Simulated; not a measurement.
# In3As: a listed cell, distorted in several ways

How do energy, forces, pressure and gap of In3As change under further strains and shifts, swapped elements, distortions that keep the symmetry? Each case is one self-consistent run.

Program: an electronic-structure code. Level of theory: DFT PBEsol, scalar-relativistic, plane waves, PAW. These are calculated values, not measurements.

## (1) The system as given

It takes space group Pm-3m (No. 221, cubic). Conventional cell: a = 4.672 Å, b = 4.672 Å, c = 4.672 Å, α = 90.00°, β = 90.00°, γ = 90.00°. In (site symmetry 4/mmm) is surrounded by 8 In at 3.30 Å and 4 As at 3.30 Å. As (site symmetry m-3m) has 12 In at 3.30 Å as nearest neighbours.

As a file:

```cif
data_structure
_symmetry_space_group_name_H-M 'Pm-3m'
_symmetry_Int_Tables_number 221
_cell_length_a 4.6717
_cell_length_b 4.6717
_cell_length_c 4.6717
_cell_angle_alpha 90.000
_cell_angle_beta 90.000
_cell_angle_gamma 90.000
_cell_volume 101.96
loop_
_atom_site_label
_atom_site_type_symbol
_atom_site_symmetry_multiplicity
_atom_site_Wyckoff_symbol
_atom_site_fract_x
_atom_site_fract_y
_atom_site_fract_z
_atom_site_occupancy
In1 In 3 c 0.00000 0.50000 0.50000 1
As1 As 1 a 0.00000 0.00000 0.00000 1
```

The structure comes from the Materials Project (structure only).

## (2) One element swapped, cell strained: In → Sc, first probe

The change: Sc takes all sites of In, and lengths are scaled by 1.092 as a first guess of the size; strain xx, yy, zz, yz, xz, xy = +0.3, +0.3, +0.3, +0.0, +0.0, +0.0 %.

The input, input.yaml:

```yaml
crystal:
  lattice:
    - [5.1199851607, 0.0, 0.0]
    - [0.0, 5.1199851607, 0.0]
    - [0.0, 0.0, 5.1199851607]
  atoms:
    - { symbol: Sc, position: [0.0, 0.5, 0.5] }
    - { symbol: Sc, position: [0.5, 0.0, 0.5] }
    - { symbol: Sc, position: [0.5, 0.5, 0.0] }
    - { symbol: As, position: [0.0, 0.0, 0.0] }
basis:
  ecutwfc: 420
kpoints:
  mp_grid: { grid: [4, 4, 4] }
hamiltonian:
  xc: pbesol
scf:
  occupations: { method: gaussian, width: 0.1 }
output:
  forces: true
  stress: true
  eigenvalues: true
```

The run is started by

```
$ dft run input.yaml --threads 1 --pin off --max-ram 1331MiB --backend cpu --events-out ev --progress --plain --runs-dir out
```

Output, cut to the lines that bear on the results:

```text
Warning: RAYON_NUM_THREADS=1 ignored (pool sized by the plan → 1); use --threads N
[...]
Pseudopotentials: kind: paw
Pseudopotential: Sc, paw, valence charge 11, recommended cutoff 420 eV (normal), Sc.paw
Pseudopotential: As, paw, valence charge 15, recommended cutoff 420 eV (normal), As.paw
Functional definition: PBEsol
[...]
Crystal: 4 atoms, lattice volume = 134.217 Å³
Basis set: ecut = 420 eV, 2601 PW (Γ), exchange–correlation on 72×72×72 points (8 copies of the dense FFT grid, shifted against one another)
Bands: 29, of which v1, the nominal top of the filled ones, is band 24 counted from 1 (23 counted from 0)
Symmetry: 48 space group operations
Space group: Pm-3m (ITA 221), of the structure as read, at distance tolerance 5.1e-5 Å
k-points: 10 of 64
[...]
SCF iter   1: F=—  HF=-11145.451446 eV  |F-HF|=—  |Δ(HF+E_count)|=         —  Δρ=3.94e-3  dr2=5.63e-2  ethr=1.77e-3  ⟨swp⟩=4.8  Hψ=1125  notcnv=0
[...]
SCF iter   7: F=-11145.439387 eV  HF=-11145.439387 eV  |F-HF|=9.28e-9  |Δ(HF+E_count)|=   4.37e-8  Δρ=2.96e-6  dr2=1.83e-8  ethr=2.08e-10  ⟨swp⟩=6.6  Hψ=1131  notcnv=0
[...]
SCF converged after 7 iterations
Free energy (F): -11145.439387 eV
[...]
E sigma→0 (E₀):  -11145.403100 eV
Entropy (-TS):   -0.072574 eV (-18.144 meV/atom)
Fermi energy:    6.141895 eV
[...]
--- Forces (eV/Å), atoms counted from 1 ---
  atom   1  Sc     0.00000000    -0.00000000    -0.00000000
  atom   2  Sc     0.00000000    -0.00000000     0.00000000
  atom   3  Sc     0.00000000    -0.00000000     0.00000000
  atom   4  As    -0.00000000     0.00000000    -0.00000000
[...]
--- Stress (GPa, compression-positive) ---
      -13.657994       0.000000       0.000000
        0.000000     -13.657994       0.000000
        0.000000       0.000000     -13.657994
  P = ⅓ Tr σ = -13.6580 GPa (-136.580 kbar)
--- Band table (eV; the first three rows and the last of 10) ---
[...]
```

Wall time 5.7 s (1 thread of an Arm CPU, shared host); peak memory 0.36 GiB.

## (3) One element swapped, cell strained: In → Sc

Changes to input.yaml since step 2:

```diff
@@ -13,3 +13,3 @@
 kpoints:
-  mp_grid: { grid: [4, 4, 4] }
+  mp_grid: { grid: [8, 8, 8] }
 hamiltonian:
```

The run is started by

```
$ dft run input.yaml --threads 1 --pin off --max-ram 1331MiB --backend cpu --events-out ev --progress --plain --runs-dir out
```

Output, cut to the lines that bear on the results:

```text
Warning: RAYON_NUM_THREADS=1 ignored (pool sized by the plan → 1); use --threads N
[...]
[... 4 set-up lines as earlier in the session ...]
[...]
Crystal: 4 atoms, lattice volume = 134.217 Å³
Basis set: ecut = 420 eV, 2601 PW (Γ), exchange–correlation on 72×72×72 points (8 copies of the dense FFT grid, shifted against one another)
Bands: 29, of which v1, the nominal top of the filled ones, is band 24 counted from 1 (23 counted from 0)
[... 2 set-up lines as earlier in the session ...]
k-points: 35 of 512
[...]
SCF iter   1: F=—  HF=-11145.387823 eV  |F-HF|=—  |Δ(HF+E_count)|=         —  Δρ=4.10e-3  dr2=6.55e-2  ethr=1.77e-3  ⟨swp⟩=4.9  Hψ=4022  notcnv=0
[...]
SCF iter   7: F=-11145.375129 eV  HF=-11145.375129 eV  |F-HF|=5.54e-9  |Δ(HF+E_count)|=   4.70e-8  Δρ=2.66e-6  dr2=1.67e-8  ethr=2.08e-10  ⟨swp⟩=6.9  Hψ=3900  notcnv=0
[...]
SCF converged after 7 iterations
Free energy (F): -11145.375129 eV
[...]
E sigma→0 (E₀):  -11145.336668 eV
Entropy (-TS):   -0.076921 eV (-19.230 meV/atom)
Fermi energy:    6.136097 eV
[...]
--- Forces (eV/Å), atoms counted from 1 ---
  atom   1  Sc     0.00000000    -0.00000000     0.00000000
  atom   2  Sc     0.00000000    -0.00000000    -0.00000000
  atom   3  Sc    -0.00000000     0.00000000     0.00000000
  atom   4  As    -0.00000000    -0.00000000     0.00000000
[...]
--- Stress (GPa, compression-positive) ---
      -13.558986      -0.000000       0.000000
        0.000000     -13.558986       0.000000
       -0.000000       0.000000     -13.558986
  P = ⅓ Tr σ = -13.5590 GPa (-135.590 kbar)
--- Band table (eV; the first three rows and the last of 35) ---
[...]
```

It took 14 s on 1 thread of an Arm CPU, shared host; peak memory 0.41 GiB.

## (4) One element swapped, cell strained: In → B, first probe

The change: B takes all sites of In, and lengths are scaled by 0.808 as a first guess of the size; strain xx, yy, zz, yz, xz, xy = +4.3, +4.3, +4.3, +0.0, +0.0, +0.0 %.

The input, input.yaml:

```yaml
crystal:
  lattice:
    - [3.9375528351, 0.0, 0.0]
    - [0.0, 3.9375528351, 0.0]
    - [0.0, 0.0, 3.9375528351]
  atoms:
    - { symbol: B, position: [0.0, 0.5, 0.5] }
    - { symbol: B, position: [0.5, 0.0, 0.5] }
    - { symbol: B, position: [0.5, 0.5, 0.0] }
    - { symbol: As, position: [0.0, 0.0, 0.0] }
basis:
  ecutwfc: 420
kpoints:
  mp_grid: { grid: [4, 4, 4] }
hamiltonian:
  xc: pbesol
scf:
  occupations: { method: gaussian, width: 0.1 }
output:
  forces: true
  stress: true
  eigenvalues: true
```

The run is started by

```
$ dft run input.yaml --threads 1 --pin off --max-ram 1331MiB --backend cpu --events-out ev --progress --plain --runs-dir out
```

Output, cut to the lines that bear on the results:

```text
[...]
SCF converged after 7 iterations
Free energy (F): -5260.892809 eV
[...]
E sigma→0 (E₀):  -5260.891345 eV
Entropy (-TS):   -0.002929 eV (-0.732 meV/atom)
Fermi energy:    6.227307 eV
[...]
--- Forces (eV/Å), atoms counted from 1 ---
  atom   1  B      0.00000000     0.00000000     0.00000000
  atom   2  B      0.00000000    -0.00000000     0.00000000
  atom   3  B      0.00000000    -0.00000000     0.00000000
  atom   4  As    -0.00000000     0.00000000    -0.00000000
[...]
--- Stress (GPa, compression-positive) ---
      -26.060603       0.000000       0.000000
        0.000000     -26.060603       0.000000
        0.000000       0.000000     -26.060603
  P = ⅓ Tr σ = -26.0606 GPa (-260.606 kbar)
--- Band table (eV; the first three rows and the last of 10) ---
  k-point 0: bands = ["-29.9623", "-29.9623", "-29.9600", "-29.9600", "-29.9600", "-6.4086", "1.0165", "2.7895", "2.7895", "2.7895", "3.6196", "3.6196", "9.1435", "9.1435", "9.1435", "9.1864"]
[...]
```

Wall time 2.5 s (1 thread of an Arm CPU, shared host); peak memory 0.27 GiB.

## (5) One element swapped, cell strained: In → B

Changes to input.yaml since step 4:

```diff
@@ -13,3 +13,3 @@
 kpoints:
-  mp_grid: { grid: [4, 4, 4] }
+  mp_grid: { grid: [10, 10, 10] }
 hamiltonian:
```

The run is started by

```
$ dft run input.yaml --threads 1 --pin off --max-ram 1331MiB --backend cpu --events-out ev --progress --plain --runs-dir out
```

Output, cut to the lines that bear on the results:

```text
Warning: RAYON_NUM_THREADS=1 ignored (pool sized by the plan → 1); use --threads N
[...]
[... 1 set-up line as earlier in the session ...]
Pseudopotential: B, paw, valence charge 3, recommended cutoff 420 eV (normal), B.paw
[... 2 set-up lines as earlier in the session ...]
[...]
Crystal: 4 atoms, lattice volume = 61.049 Å³
Basis set: ecut = 420 eV, 1213 PW (Γ), exchange–correlation on 54×54×54 points (8 copies of the dense FFT grid, shifted against one another)
Bands: 16, of which v1, the nominal top of the filled ones, is band 12 counted from 1 (11 counted from 0)
[... 1 set-up line as earlier in the session ...]
Space group: Pm-3m (ITA 221), of the structure as read, at distance tolerance 3.9e-5 Å
k-points: 56 of 1000
[...]
SCF iter   1: F=—  HF=-5260.793031 eV  |F-HF|=—  |Δ(HF+E_count)|=         —  Δρ=4.83e-3  dr2=2.66e-2  ethr=1.77e-3  ⟨swp⟩=4.9  Hψ=3891  notcnv=0
[...]
SCF iter   6: F=-5260.786573 eV  HF=-5260.786573 eV  |F-HF|=2.16e-8  |Δ(HF+E_count)|=   2.76e-7  Δρ=5.91e-6  dr2=3.90e-8  ethr=4.17e-10  ⟨swp⟩=5.3  Hψ=4099  notcnv=0
[...]
SCF converged after 6 iterations
Free energy (F): -5260.786573 eV
[...]
E sigma→0 (E₀):  -5260.779854 eV
Entropy (-TS):   -0.013437 eV (-3.359 meV/atom)
Fermi energy:    6.196899 eV
[...]
--- Forces (eV/Å), atoms counted from 1 ---
  atom   1  B      0.00000000    -0.00000000     0.00000000
  atom   2  B      0.00000000    -0.00000000    -0.00000000
  atom   3  B      0.00000000    -0.00000000    -0.00000000
  atom   4  As     0.00000000     0.00000000    -0.00000000
[...]
--- Stress (GPa, compression-positive) ---
      -23.045092       0.000000       0.000000
        0.000000     -23.045092       0.000000
        0.000000       0.000000     -23.045092
  P = ⅓ Tr σ = -23.0451 GPa (-230.451 kbar)
--- Band table (eV; the first three rows and the last of 56) ---
  k-point 0: bands = ["-29.9480", "-29.9480", "-29.9455", "-29.9455", "-29.9455", "-6.4084", "1.0333", "2.7966", "2.7966", "2.7966", "3.6389", "3.6389", "9.1648", "9.1648", "9.1648", "9.2055"]
[...]
```

Wall time 5.9 s (1 thread of an Arm CPU, shared host); peak memory 0.33 GiB.

## (6) A distortion of lower symmetry

Against the listed cell: strain xx, yy, zz, yz, xz, xy = +5.3, +3.0, +5.5, +0.0, +0.0, +4.0 %.

The input, input.yaml:

```yaml
crystal:
  lattice:
    - [4.9204947301, 0.18686724, 0.0]
    - [0.18686724, 4.8138402528, 0.0]
    - [0.0, 0.0, 4.9265679154]
  atoms:
    - { symbol: In, position: [0.0, 0.5, 0.5] }
    - { symbol: In, position: [0.5, 0.0, 0.5] }
    - { symbol: In, position: [0.5, 0.5, 0.0] }
    - { symbol: As, position: [0.0, 0.0, 0.0] }
basis:
  ecutwfc: 420
kpoints:
  mp_grid: { grid: [8, 8, 8] }
hamiltonian:
  xc: pbesol
scf:
  occupations: { method: gaussian, width: 0.1 }
output:
  forces: true
  stress: true
  eigenvalues: true
```

The run is started by

```
$ dft run input.yaml --threads 1 --pin off --max-ram 1331MiB --backend cpu --events-out ev --progress --plain --runs-dir out
```

Output, cut to the lines that bear on the results:

```text
Warning: RAYON_NUM_THREADS=1 ignored (pool sized by the plan → 1); use --threads N
[...]
[... 1 set-up line as earlier in the session ...]
Pseudopotential: In, paw, valence charge 13, recommended cutoff 420 eV (normal), In.paw
[... 2 set-up lines as earlier in the session ...]
[...]
Crystal: 4 atoms, lattice volume = 116.521 Å³
Basis set: ecut = 420 eV, 2279 PW (Γ), exchange–correlation on 72×72×72 points (8 copies of the dense FFT grid, shifted against one another)
Bands: 33, of which v1, the nominal top of the filled ones, is band 27 counted from 1 (26 counted from 0)
Symmetry: 4 space group operations
Space group: P2/m (ITA 10), of the structure as read, at distance tolerance 4.9e-5 Å
k-points: 170 of 512
[...]
SCF iter   1: F=—  HF=-21388.479717 eV  |F-HF|=—  |Δ(HF+E_count)|=         —  Δρ=3.18e-3  dr2=2.94e-2  ethr=1.77e-3  ⟨swp⟩=6.9  Hψ=23145  notcnv=0  defer=7
[...]
SCF iter   8: F=-21388.468576 eV  HF=-21388.468576 eV  |F-HF|=3.02e-9  |Δ(HF+E_count)|=   2.11e-7  Δρ=2.79e-6  dr2=1.34e-8  ethr=1.85e-10  ⟨swp⟩=8.8  Hψ=24860  notcnv=0
[...]
SCF converged after 8 iterations
Free energy (F): -21388.468576 eV
[...]
E sigma→0 (E₀):  -21388.464060 eV
Entropy (-TS):   -0.009031 eV (-2.258 meV/atom)
Fermi energy:    7.888389 eV
[...]
--- Forces (eV/Å), atoms counted from 1 ---
  atom   1  In     0.00000000    -0.00000000     0.00000000
  atom   2  In     0.00000000    -0.00000000     0.00000000
  atom   3  In     0.00000000    -0.00000000     0.00000000
  atom   4  As     0.00000000    -0.00000000     0.00000000
[...]
--- Stress (GPa, compression-positive) ---
       -6.221242       0.012047      -0.000000
        0.012047      -6.154326      -0.000000
       -0.000000      -0.000000      -5.939382
  P = ⅓ Tr σ = -6.1050 GPa (-61.050 kbar)
--- Band table (eV; the first three rows and the last of 170) ---
[...]
```

Wall time 56 s (1 thread of an Arm CPU, shared host); peak memory 0.68 GiB.

## (7) A change within the space group

Against the listed cell: strain xx, yy, zz, yz, xz, xy = +0.8, +0.8, +0.8, +0.0, +0.0, +0.0 %.

Changes to input.yaml since step 6:

```diff
@@ -2,5 +2,5 @@
   lattice:
-    - [4.9204947301, 0.18686724, 0.0]
-    - [0.18686724, 4.8138402528, 0.0]
-    - [0.0, 0.0, 4.9265679154]
+    - [4.7081201118, 0.0, 0.0]
+    - [0.0, 4.7081201118, 0.0]
+    - [0.0, 0.0, 4.7081201118]
   atoms:
@@ -13,3 +13,3 @@
 kpoints:
-  mp_grid: { grid: [8, 8, 8] }
+  mp_grid: { grid: [10, 10, 10] }
 hamiltonian:
```

The run is started by

```
$ dft run input.yaml --threads 1 --pin off --max-ram 1331MiB --backend cpu --events-out ev --progress --plain --runs-dir out
```

Output, cut to the lines that bear on the results:

```text
Warning: RAYON_NUM_THREADS=1 ignored (pool sized by the plan → 1); use --threads N
[...]
[... 4 set-up lines as earlier in the session ...]
[...]
Crystal: 4 atoms, lattice volume = 104.362 Å³
Basis set: ecut = 420 eV, 2007 PW (Γ), exchange–correlation on 64×64×64 points (8 copies of the dense FFT grid, shifted against one another)
Bands: 33, of which v1, the nominal top of the filled ones, is band 27 counted from 1 (26 counted from 0)
[... 1 set-up line as earlier in the session ...]
Space group: Pm-3m (ITA 221), of the structure as read, at distance tolerance 4.7e-5 Å
k-points: 56 of 1000
[...]
SCF iter   1: F=—  HF=-21388.845626 eV  |F-HF|=—  |Δ(HF+E_count)|=         —  Δρ=3.44e-3  dr2=2.51e-2  ethr=1.77e-3  ⟨swp⟩=6.8  Hψ=7648  notcnv=0  defer=3
[...]
SCF iter   8: F=-21388.834602 eV  HF=-21388.834602 eV  |F-HF|=5.64e-9  |Δ(HF+E_count)|=   2.94e-7  Δρ=2.65e-6  dr2=1.02e-8  ethr=1.85e-10  ⟨swp⟩=8.3  Hψ=7871  notcnv=0
[...]
SCF converged after 8 iterations
Free energy (F): -21388.834602 eV
[...]
E sigma→0 (E₀):  -21388.827773 eV
Entropy (-TS):   -0.013657 eV (-3.414 meV/atom)
Fermi energy:    9.336835 eV
[...]
--- Forces (eV/Å), atoms counted from 1 ---
  atom   1  In     0.00000000    -0.00000000     0.00000000
  atom   2  In    -0.00000000    -0.00000000    -0.00000000
  atom   3  In     0.00000000     0.00000000    -0.00000000
  atom   4  As    -0.00000000     0.00000000    -0.00000000
[...]
--- Stress (GPa, compression-positive) ---
       -3.452574       0.000000       0.000000
       -0.000000      -3.452574       0.000000
        0.000000       0.000000      -3.452574
  P = ⅓ Tr σ = -3.4526 GPa (-34.526 kbar)
--- Band table (eV; the first three rows and the last of 56) ---
[...]
```

It took 17 s on 1 thread of an Arm CPU, shared host; peak memory 0.43 GiB.

## (8) Summary of results

```
step                                         case  energy (meV/atom)  pressure (GPa)  largest force (eV/Å)  gap on the mesh (eV)
                         listed cell, run earlier                  0            -2.7                  0.00                  0.00
   3  one element swapped, cell strained: In → Sc                n/a           -13.6                  0.00                  0.00
   5   one element swapped, cell strained: In → B                n/a           -23.0                  0.00                  0.00
   6               a distortion of lower symmetry            +102.4*            -6.1                  0.00                  0.00
   7              a change within the space group              +11.5            -3.5                  0.00                  0.00
```

Energies are counted from the listed cell, with the smearing taken to zero; a star marks another k mesh, which can shift energies by itself, so starred rows don't rank against the others. Other atoms or functionals have another zero of energy (n/a). A gap of 0.00 means none on the mesh at this level.

What this shows: The listed cell carries -2.7 GPa and forces up to 0.00 eV/Å at this level, so it is not this functional's equilibrium. The comparable points lie above the listed cell. The distorted cells of the listed formula and level show no gap on the mesh.
